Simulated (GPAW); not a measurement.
The system is TeAs2.

```xyz
6
Lattice="-3.5565 3.5565 2.9405 3.5565 -3.5565 2.9405 3.5565 3.5565 -2.9405" Properties=species:S:1:pos:R:3 pbc="T T T"
Te    0.0000    0.0000    0.0000
Te    0.0000    3.5565    1.4703
As    0.0000    1.7782    3.6756
As    3.5565    1.7782    0.7351
As    1.7782    3.5565   -0.7351
As    1.7782    0.0000    2.2054
```

The cell comes from a database or a generator and needn't be the stable form of this composition.

| Property | Result |
| --- | --- |
| Program | GPAW 26.7.0 |
| Task | relaxation of cell and atoms |
| Functional | PBEsol |
| Potentials or basis | PAW data sets generated in the run's folder for this functional |
| Cutoff | 600 eV |
| Basis | pw |
| k mesh | 4 × 4 × 4 |
| Occupations | fermi-dirac, width 0.05 eV |
| Spin | no spin polarisation |

At the start: pressure -4.7 GPa; volume 24.80 Å³/atom.

Problem. Where does the relaxation end?

Solution. Over 7 steps the energy falls by 29.8 meV/atom and the volume is 22.91 Å³/atom (-7.6 %); space group I4_1/amd (No. 141, to 0.05 Å).

Step by step:
```
step  energy change (eV)  largest force (eV/Å)  pressure (GPa)  volume (Å³)
   1              0.0000                0.0000           -4.70       148.77
   2             -0.0226                0.0000           -4.42       148.00
   3             -0.1677                0.0001            0.47       137.39
   4             -0.1696                0.0000           -0.13       138.45
   5             -0.1700                0.0000           -0.13       138.42
   6             -0.1772                0.0002            0.00       137.08
   7             -0.1786                0.0001            0.00       137.43
```

Final structure:
```xyz
6
Lattice="-3.4511 3.4511 2.8848 3.4511 -3.4511 2.8848 3.4511 3.4511 -2.8848" Properties=species:S:1:pos:R:3 pbc="T T T"
Te    0.0000    0.0000    0.0000
Te    0.0000    3.4511    1.4424
As    0.0000    1.7256    3.6060
As    3.4511    1.7255    0.7212
As    1.7255    3.4511   -0.7212
As    1.7256    0.0000    2.1636
```

Caveat: the real-space grid changes only in steps as the cell moves.

Cost: the PBEsol cell relaxation behind this (6 atoms in its input) took 3.9 min on one thread of Arm Neoverse V2. The host was shared with other jobs.
